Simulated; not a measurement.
# GdO (F-43m): a series of runs

One crystal, GdO, is run at these levels: PBE; tasks: single point.

Everything below comes from runs of the program. Logs are shortened: lines on timing, memory, paths and dates and some standing lists are left out, and cuts for length are marked.

## 1. The structure

It takes space group F-43m (No. 216, cubic). The conventional cell has a = 5.400 Å, b = 5.400 Å, c = 5.400 Å, α = 90.00°, β = 90.00°, γ = 90.00°. Gd (site symmetry -43m) has 4 O at 2.34 Å as nearest neighbours. O (site symmetry -43m) is surrounded by 4 Gd at 2.34 Å.

## 2. Single point, PBE, collinear spin, program default start

File input.yaml:

```yaml
crystal:
  lattice:
    - [0.0, 2.7, 2.7]
    - [2.7, 0.0, 2.7]
    - [2.7, 2.7, 0.0]
  atoms:
    - { symbol: Gd, position: [0.0, 0.0, 0.0] }
    - { symbol: O, position: [0.75, 0.75, 0.75] }
hamiltonian:
  xc: pbe
  pseudopotentials: { kind: paw }
magnetization:
  spin_polarized: true
  initial_magnetization: 0.0
  spin_locking: { lock_magnetization: hard }
kpoints:
  mp_grid: { grid: [7, 7, 7] }
scf:
  occupations: { method: fermi_dirac, width: 0.05 }
  lower_state_search: "off"
output:
  forces: true
  stress: true
  eigenvalues: true
```

Potentials or basis: built-in PAW.

Launch:

```bash
dft run input.yaml --threads 2 --pin off --max-ram 5632MiB --backend cpu --events-out ev --progress --plain --runs-dir out
```

Log:

```text
Warning: output.stress: scf.convergence.dr2_threshold = 1e-7 eV (the SCF's general default) is looser than the 2e-10 eV advised for a printed stress (1e-10 eV for each atom of the cell: 2). What an SCF threshold leaves in a stress goes as its square root, and in the free energy as the threshold itself, and one threshold admits the most on a small cell: of the crystals measured, under no hybrid functional and no lock of the moments, on runs that ended without the residual-converged pass, on stresses that held no estimate of that error, the worst erred by over 100 MPa in a component at 1e-7 eV an atom and by under 5 at 1e-10. Set scf.convergence.dr2_threshold to 2e-10 eV or tighter. The threshold is an SCF's pass mark: one that does not reach it within its budget of iterations ends unconverged, or closes short of it on a stop that the run arms, and scf.convergence.dr2_threshold's page says what that costs each kind of run
Warning: RAYON_NUM_THREADS=2 ignored (pool sized by the plan → 2); use --threads N
band count auto-derived: 19, from the close of a first SCF at 16 (N_el = 24.0; filled up to band 12; 16 by the electrons, moments and atoms)
Engine: dft, aarch64-unknown-linux-gnu
Pseudopotentials: kind: paw
Pseudopotential: Gd, paw, valence charge 18, recommended cutoff 420 eV (normal), Gd.paw
Pseudopotential: O, paw, valence charge 6, recommended cutoff 420 eV (normal), O.paw
Functional definition: PBE
  parameter kappa = 0.804
  parameter beta = 0.06672455060314922
  exchange = pbe_x(kappa = kappa, mu = beta*pi^2/3)
  correlation = pbe_c(beta = beta)
Crystal: 2 atoms, lattice volume = 39.366 Å³
Basis set: ecut = 420 eV, 749 PW (Γ), exchange–correlation on 54×54×54 points (8 copies of the dense FFT grid, shifted against one another)
Bands: 16, of which v1, the nominal top of the filled ones, is band 12 counted from 1 (11 counted from 0)
Symmetry: 24 space group operations
Space group: F-43m (ITA 216), of the structure as read, at distance tolerance 3.4e-5 Å
k-points: 20 of 343 (time reversal used)
Non-local potential: Gd, projectors of the file, l = 0: 3, l = 1: 2, l = 2: 2, l = 3: 3
Non-local potential: O, projectors of the file, l = 0: 2, l = 1: 2, l = 2: 1
PAW form: soft (Blöchl's): semilocal exchange-correlation on the pseudo side does not see the compensation charge
PAW one-centre angular grid: Gd, 590 points (default); XC on 64 Gauss nodes
PAW one-centre angular grid: O, 110 points (default); XC on 64 Gauss nodes
Initial density: superposition of atomic densities (chi_scale 0.1, normalization cell, long waves kept (reshape's long-wave potential 0.00 eV rms))
Initial wavefunctions: pseudopotential atomic-orbital guess
Functional: x = pbe(κ = 0.804, μ = 0.2195149727645171), c = pbe(β = 0.06672455060314922)
SCF iter   1: F=—  HF=-9898.749704 eV  |F-HF|=—  |Δ(HF+E_count)|=         —  Δρ=1.67e-1 (↑1.67e-1 ↓1.67e-1)  dr2=4.89e1  dr2_m=0.00e0  M=0.000 μB ∫|m|=0.000 μB  β_m=0.30  ethr=3.10e-3  ⟨swp⟩=4.9  Hψ=1391  notcnv=0
preconditioner: auto → Kerker (q_TF=auto, 2.512 Å⁻¹)  [metal: Δε(μ)=0.007 eV  Ē_g=7.909 eV  σ=0.050 eV  W_gap=0.03  n_scr=14 (ndim 8)  ℏωp=27.8 eV  f_vac=0.000  D(μ)=27.78/eV (n_scr^D=940)]
spin=Collinear: Kerker preconditioning applied to the charge; magnetization (m = ρ↑ − ρ↓) channel mixes plain (no charge-response kernel on spin).
SCF iter   2: F=—  HF=-9903.284585 eV  |F-HF|=—  |Δ(HF+E_count)|=    4.53e0  Δρ=2.65e-1 (↑2.65e-1 ↓2.65e-1)  dr2=9.38e1  dr2_m=0.00e0  M=0.000 μB ∫|m|=0.000 μB  β_m=0.21  ethr=3.10e-3  ⟨swp⟩=5.2  Hψ=1087  notcnv=0  recentre
SCF iter   3: F=—  HF=-9895.926997 eV  |F-HF|=—  |Δ(HF+E_count)|=    7.36e0  Δρ=3.09e-2 (↑3.09e-2 ↓3.09e-2)  dr2=2.22e0  dr2_m=0.00e0  M=0.000 μB ∫|m|=0.000 μB  β_m=0.19  ethr=3.10e-3  ⟨swp⟩=4.5  Hψ=1123  notcnv=0
SCF iter   4: F=—  HF=-9895.785469 eV  |F-HF|=—  |Δ(HF+E_count)|=   1.42e-1  Δρ=2.40e-2 (↑2.40e-2 ↓2.40e-2)  dr2=1.42e0  dr2_m=0.00e0  M=0.000 μB ∫|m|=0.000 μB  β_m=0.35  ethr=3.10e-3  ⟨swp⟩=1.1  Hψ=482  notcnv=0
[... 54 lines left out ...]
spin=Collinear: Kerker preconditioning applied to the charge; magnetization (m = ρ↑ − ρ↓) channel mixes plain (no charge-response kernel on spin).
SCF iter   2: F=-9895.556479 eV  HF=-9895.556479 eV  |F-HF|=2.48e-8  |Δ(HF+E_count)|=   1.51e-8  Δρ=5.64e-6 (↑5.64e-6 ↓5.64e-6)  dr2=4.51e-8  dr2_m=0.00e0  M=0.000 μB ∫|m|=0.000 μB  ethr=2.42e-10  ⟨swp⟩=6.7  Hψ=1669  notcnv=0
SCF 2 converged in 2 iterations: F = -9895.556479 eV  dr2 = 4.51e-8
SCF converged after 16 iterations (14 of them on 16 bands)
Stability checked in part: among states of this total moment the steps of a preliminary SCF of the run did not find this state unstable. No probe was made; neither looks for a lower state of another moment (fixed_total_moment; see scf.lower_state_search)
Magnetization: 0.0000 μB (12.0000 up, 12.0000 down)
Absolute magnetization: 0.0000 μB (∫|ρ↑−ρ↓|)
Spin contamination: 0.0000 ħ² per cell (⟨S²⟩ above its minimum at these occupations)
Per-site moments (μB) at R_I (Å): [(0.0, 0.9645357934649184), (0.0, 0.9645357934649184)]
Free energy (F): -9895.556479 eV
Harris-Foulkes:  -9895.556479 eV  (|F-HF|=2.48e-8)
Internal energy: -9895.281822 eV  (E = F + TS)
E sigma→0 (E₀):  -9895.419150 eV
Entropy (-TS):   -0.274657 eV (-137.328 meV/atom)
Fermi energy:    11.834643 (↑ 11.834643, ↓ 11.834643) eV
--- Per-component energies (eV) ---
  E_band       = 11.048818
  E_kinetic    = 572.596362
  E_local      = -2527.017523  (includes V_loc(G=0)·N_el)
  E_nonlocal   = 359.617381
  E_hartree    = 1048.770864
  E_xc         = -303.460044
  E_vxc        = -342.549864  (∫ρ·V_xc dr)
  E_paw        = -6614.159791  (= ΣΔE_a)
  E_vpaw       = -149.150167  (= ΣTr[D̂ρ^β])
  E_aug_tail   = 0.002417  (compensation charges beyond the density's cutoff)
  E_ewald      = -2431.631488
  E_smearing   = -0.274657  (= −TS)
  E_closure    = 0.000000  (closes the sum)
  Σ components = -9895.556479   (vs F -9895.556479, Δ=0.00e0)
--- Forces (eV/Å), atoms counted from 1 ---
  atom   1  Gd    -0.00000000     0.00000000    -0.00000000
  atom   2  O      0.00000000    -0.00000000     0.00000000
  max |Σ_I F_I| component: 8.33e-17 eV/Å
--- Stress (GPa, compression-positive) ---
       -4.501611       0.000000      -0.000000
        0.000000      -4.501611       0.000000
       -0.000000       0.000000      -4.501611
  P = ⅓ Tr σ = -4.5016 GPa (-45.016 kbar)
--- Band table (eV; the first three rows and the last of 40) ---
  k-point 0 ↑: bands = ["-30.3911", "-8.2565", "-8.2565", "-8.2565", "-7.0939", "6.7527", "6.7527", "6.7527", "10.2310", "11.7682", "11.7682", "11.7682", "11.9454", "11.9454", "11.9454", "12.2198", "16.0054", "16.0054", "17.8455"]
  k-point 1 ↑: bands = ["-30.3818", "-8.7062", "-8.2753", "-8.2753", "-6.6798", "6.6600", "6.8338", "6.8338", "10.7069", "11.7479", "11.7742", "11.7742", "11.9426", "11.9426", "11.9464", "12.4490", "15.6770", "15.6770", "17.4055"]
  k-point 2 ↑: bands = ["-30.3609", "-9.3210", "-8.3169", "-8.3169", "-6.1605", "6.7442", "7.0051", "7.0051", "11.2533", "11.7006", "11.7902", "11.7902", "11.9163", "11.9163", "11.9487", "13.2043", "15.4727", "15.4727", "16.6377"]
  k-point 19 ↓: bands = ["-30.3264", "-9.7892", "-8.6621", "-8.4848", "-5.4646", "6.8512", "7.2358", "7.7554", "11.6521", "11.7185", "11.7488", "11.7926", "11.8299", "11.9686", "12.0047", "12.6413", "13.9821", "16.4387", "18.1178"]
```

Wall time 2.6 s (2 threads of Arm Neoverse V1, shared host); peak memory 0.3 GiB.

What came out:

```
Free energy     : -9895.5565 eV
Pressure        : -4.5 GPa
Net moment      : 0.00 μB per cell
Absolute moment : 0.00 μB per cell
```

Caveat: the pressure holds a Pulay correction of +0.3 GPa for the finite cutoff; spin-orbit coupling is left out, which moves the levels of the heavy elements; the total moment is fixed, so each spin has its own Fermi level; without U or exact exchange the f levels are misplaced, which can close gaps and shift moments and volumes; the thresholds are loose for stress. The state reached can hang on the start; a lower one may exist.

## 3. Single point, PBE, collinear spin, ferromagnetic start

input.yaml, as its differences from that of step 2:

```diff
@@ -6,3 +6,3 @@
   atoms:
-    - { symbol: Gd, position: [0.0, 0.0, 0.0] }
+    - { symbol: Gd, position: [0.0, 0.0, 0.0], spin: 1.8 }
     - { symbol: O, position: [0.75, 0.75, 0.75] }
@@ -13,3 +13,3 @@
   spin_polarized: true
-  initial_magnetization: 0.0
+  initial_magnetization: 1.8
   spin_locking: { lock_magnetization: hard }
```

Potentials or basis: built-in PAW.

Launch:

```bash
dft run input.yaml --threads 2 --pin off --max-ram 5632MiB --backend cpu --events-out ev --progress --plain --runs-dir out
```

Log:

```text
Warning: output.stress: scf.convergence.dr2_threshold = 1e-7 eV (the SCF's general default) is looser than the 2e-10 eV advised for a printed stress (1e-10 eV for each atom of the cell: 2). What an SCF threshold leaves in a stress goes as its square root, and in the free energy as the threshold itself, and one threshold admits the most on a small cell: of the crystals measured, under no hybrid functional and no lock of the moments, on runs that ended without the residual-converged pass, on stresses that held no estimate of that error, the worst erred by over 100 MPa in a component at 1e-7 eV an atom and by under 5 at 1e-10. Set scf.convergence.dr2_threshold to 2e-10 eV or tighter. The threshold is an SCF's pass mark: one that does not reach it within its budget of iterations ends unconverged, or closes short of it on a stop that the run arms, and scf.convergence.dr2_threshold's page says what that costs each kind of run
Warning: RAYON_NUM_THREADS=2 ignored (pool sized by the plan → 2); use --threads N
band count auto-derived: 19, from the close of a first SCF at 17 (N_el = 24.0; filled up to band 13; 17 by the electrons, moments and atoms)
[... 3 set-up lines as earlier in the session ...]
[... 120 lines left out ...]
--- Stress (GPa, compression-positive) ---
       -1.815982       0.000000      -0.000000
       -0.000000      -1.815982       0.000000
       -0.000000       0.000000      -1.815982
  P = ⅓ Tr σ = -1.8160 GPa (-18.160 kbar)
--- Band table (eV; the first three rows and the last of 40) ---
  k-point 0 ↑: bands = ["-30.8488", "-8.5822", "-8.5822", "-8.5822", "-7.0313", "6.7926", "6.7926", "6.7926", "10.4457", "10.4457", "10.4457", "10.6607", "11.4551", "11.4551", "11.4551", "12.5431", "15.8940", "15.8940", "17.9107"]
  k-point 1 ↑: bands = ["-30.8401", "-8.9584", "-8.6000", "-8.6000", "-6.6862", "6.7230", "6.8702", "6.8702", "10.4382", "10.4382", "10.4465", "11.1078", "11.4501", "11.4720", "11.4720", "12.7668", "15.6047", "15.6047", "17.5152"]
  k-point 2 ↑: bands = ["-30.8204", "-9.5283", "-8.6396", "-8.6396", "-6.2002", "6.8212", "7.0350", "7.0350", "10.4142", "10.4142", "10.4484", "11.3565", "11.5019", "11.5019", "11.6880", "13.5424", "15.4262", "15.4262", "16.7874"]
  k-point 19 ↓: bands = ["-29.8781", "-9.5956", "-8.3916", "-8.2007", "-5.2885", "6.9139", "7.3103", "7.8544", "11.4721", "12.0077", "12.2347", "12.3876", "12.5615", "13.2872", "13.4721", "13.5113", "13.9923", "16.5008", "18.1777"]
```

It took 5.1 s on 2 threads of Arm Neoverse V1, shared host; peak memory 0.31 GiB.

Results:

- Free energy: -9897.3001 eV
- Pressure: -1.8 GPa
- Net moment: 1.80 μB per cell
- Absolute moment: 2.86 μB per cell
- Site moments: Gd +2.09; O +0.00 μB

Caveat: the pressure holds a Pulay correction of +0.3 GPa for the finite cutoff; spin-orbit coupling is left out, which moves the levels of the heavy elements; the total moment is fixed, so each spin has its own Fermi level; a cell with one magnetic atom can't hold antiferromagnetic order, which such compounds often take; without U or exact exchange the f levels are misplaced, which can close gaps and shift moments and volumes; the thresholds are loose for stress.

## 4. Single point, PBE, collinear spin, ferromagnetic start

input.yaml, as its differences from that of step 3:

```diff
@@ -6,3 +6,3 @@
   atoms:
-    - { symbol: Gd, position: [0.0, 0.0, 0.0], spin: 1.8 }
+    - { symbol: Gd, position: [0.0, 0.0, 0.0], spin: 3.5 }
     - { symbol: O, position: [0.75, 0.75, 0.75] }
@@ -13,3 +13,3 @@
   spin_polarized: true
-  initial_magnetization: 1.8
+  initial_magnetization: 3.5
   spin_locking: { lock_magnetization: hard }
```

Potentials or basis: built-in PAW.

Launch:

```bash
dft run input.yaml --threads 2 --pin off --max-ram 5632MiB --backend cpu --events-out ev --progress --plain --runs-dir out
```

Log:

```text
Warning: output.stress: scf.convergence.dr2_threshold = 1e-7 eV (the SCF's general default) is looser than the 2e-10 eV advised for a printed stress (1e-10 eV for each atom of the cell: 2). What an SCF threshold leaves in a stress goes as its square root, and in the free energy as the threshold itself, and one threshold admits the most on a small cell: of the crystals measured, under no hybrid functional and no lock of the moments, on runs that ended without the residual-converged pass, on stresses that held no estimate of that error, the worst erred by over 100 MPa in a component at 1e-7 eV an atom and by under 5 at 1e-10. Set scf.convergence.dr2_threshold to 2e-10 eV or tighter. The threshold is an SCF's pass mark: one that does not reach it within its budget of iterations ends unconverged, or closes short of it on a stop that the run arms, and scf.convergence.dr2_threshold's page says what that costs each kind of run
Warning: RAYON_NUM_THREADS=2 ignored (pool sized by the plan → 2); use --threads N
band count auto-derived: 19, from the close of a first SCF at 18 (N_el = 24.0; filled up to band 14; 18 by the electrons, moments and atoms)
[... 9 set-up lines as earlier in the session ...]
Crystal: 2 atoms, lattice volume = 39.366 Å³
Basis set: ecut = 420 eV, 749 PW (Γ), exchange–correlation on 54×54×54 points (8 copies of the dense FFT grid, shifted against one another)
Bands: 18, of which v1, the nominal top of the filled ones, is band 12 counted from 1 (11 counted from 0)
[... 2 set-up lines as earlier in the session ...]
Magnetic group: BNS 216.74 (UNI 1576), of the structure as read, at distance tolerance 3.4e-5 Å
k-points: 20 of 343 (time reversal used)
[... 6 set-up lines as earlier in the session ...]
Starting moments: Σ|m| = 3.5 μB on 1 of 2 sites
[... 2 set-up lines as earlier in the session ...]
[... 66 lines left out ...]
SCF 2 converged in 2 iterations: F = -9898.811294 eV  dr2 = 2.05e-9
SCF converged after 19 iterations (17 of them on 18 bands)
Stability checked in part: among states of this total moment the steps of a preliminary SCF of the run did not find this state unstable. No probe was made; neither looks for a lower state of another moment (fixed_total_moment; see scf.lower_state_search)
Magnetization: 3.5000 μB (13.7500 up, 10.2500 down)
Absolute magnetization: 4.6243 μB (∫|ρ↑−ρ↓|, with the PAW one-centre terms)
Spin contamination: 1.5084 ħ² per cell (⟨S²⟩ above its minimum at these occupations)
Per-site moments (μB) at R_I (Å): [(3.9902550825387664, 0.9645357934649184), (-0.02428804448340377, 0.9645357934649184)]
Free energy (F): -9898.811294 eV
Harris-Foulkes:  -9898.811294 eV  (|F-HF|=2.53e-10)
Internal energy: -9898.733689 eV  (E = F + TS)
E sigma→0 (E₀):  -9898.772492 eV
Entropy (-TS):   -0.077605 eV (-38.802 meV/atom)
Fermi energy:    11.305367 (↑ 10.004675, ↓ 12.606059) eV
--- Per-component energies (eV) ---
  E_band       = -3.607102
  E_kinetic    = 574.332002
  E_local      = -2512.277934  (includes V_loc(G=0)·N_el)
  E_nonlocal   = 351.281516
  E_hartree    = 1036.639082
  E_xc         = -305.153677
  E_vxc        = -344.697499  (∫ρ·V_xc dr)
  E_paw        = -6611.925608  (= ΣΔE_a)
  E_vpaw       = -145.523298  (= ΣTr[D̂ρ^β])
  E_aug_tail   = 0.002417  (compensation charges beyond the density's cutoff)
  E_ewald      = -2431.631488
  E_smearing   = -0.077605  (= −TS)
  E_closure    = 0.000000  (closes the sum)
  Σ components = -9898.811294   (vs F -9898.811294, Δ=0.00e0)
--- Forces (eV/Å), atoms counted from 1 ---
  atom   1  Gd    -0.00000000     0.00000000     0.00000000
  atom   2  O      0.00000000    -0.00000000    -0.00000000
  max |Σ_I F_I| component: 1.48e-16 eV/Å
--- Stress (GPa, compression-positive) ---
       -1.843487      -0.000000      -0.000000
        0.000000      -1.843487       0.000000
       -0.000000       0.000000      -1.843487
  P = ⅓ Tr σ = -1.8435 GPa (-18.435 kbar)
--- Band table (eV; the first three rows and the last of 40) ---
  k-point 0 ↑: bands = ["-31.6753", "-9.2116", "-9.2116", "-9.2116", "-7.0406", "6.7419", "6.7419", "6.7419", "9.3427", "9.3427", "9.3427", "9.8898", "9.8898", "9.8898", "10.2972", "11.7879", "15.5970", "15.5970", "17.7920"]
  k-point 1 ↑: bands = ["-31.6674", "-9.5034", "-9.2279", "-9.2279", "-6.7742", "6.6857", "6.8150", "6.8150", "9.3392", "9.3392", "9.3434", "9.8590", "9.9029", "9.9029", "10.4822", "12.2860", "15.3425", "15.3425", "17.4178"]
  k-point 2 ↑: bands = ["-31.6495", "-9.9996", "-9.2642", "-9.2642", "-6.3479", "6.7900", "6.9714", "6.9714", "9.3288", "9.3288", "9.3450", "9.8102", "9.9189", "9.9189", "10.6590", "13.4101", "15.1925", "15.1925", "16.7306"]
  k-point 19 ↓: bands = ["-29.8898", "-9.6504", "-8.4499", "-8.2573", "-5.3281", "6.8757", "7.2741", "7.8158", "11.4411", "11.9801", "12.5733", "12.7842", "12.8453", "13.1486", "13.3352", "13.3772", "13.9921", "16.4701", "18.0608"]
```

Run time: 5.7 s. Hardware: 2 threads of Arm Neoverse V1, shared host; peak memory 0.31 GiB.

What came out:

- Free energy: -9898.8113 eV
- Pressure: -1.8 GPa
- Net moment: 3.50 μB per cell
- Absolute moment: 4.62 μB per cell
- Site moments: Gd +3.99; O -0.02 μB

Caveat: the pressure holds a Pulay correction of +0.3 GPa for the finite cutoff; spin-orbit coupling is left out, which moves the levels of the heavy elements; the total moment is fixed, so each spin has its own Fermi level; a cell with one magnetic atom can't hold antiferromagnetic order, which such compounds often take; without U or exact exchange the f levels are misplaced, which can close gaps and shift moments and volumes; the thresholds are loose for stress. The state reached can hang on the start; a lower one may exist.

[end of part 1 of 2]
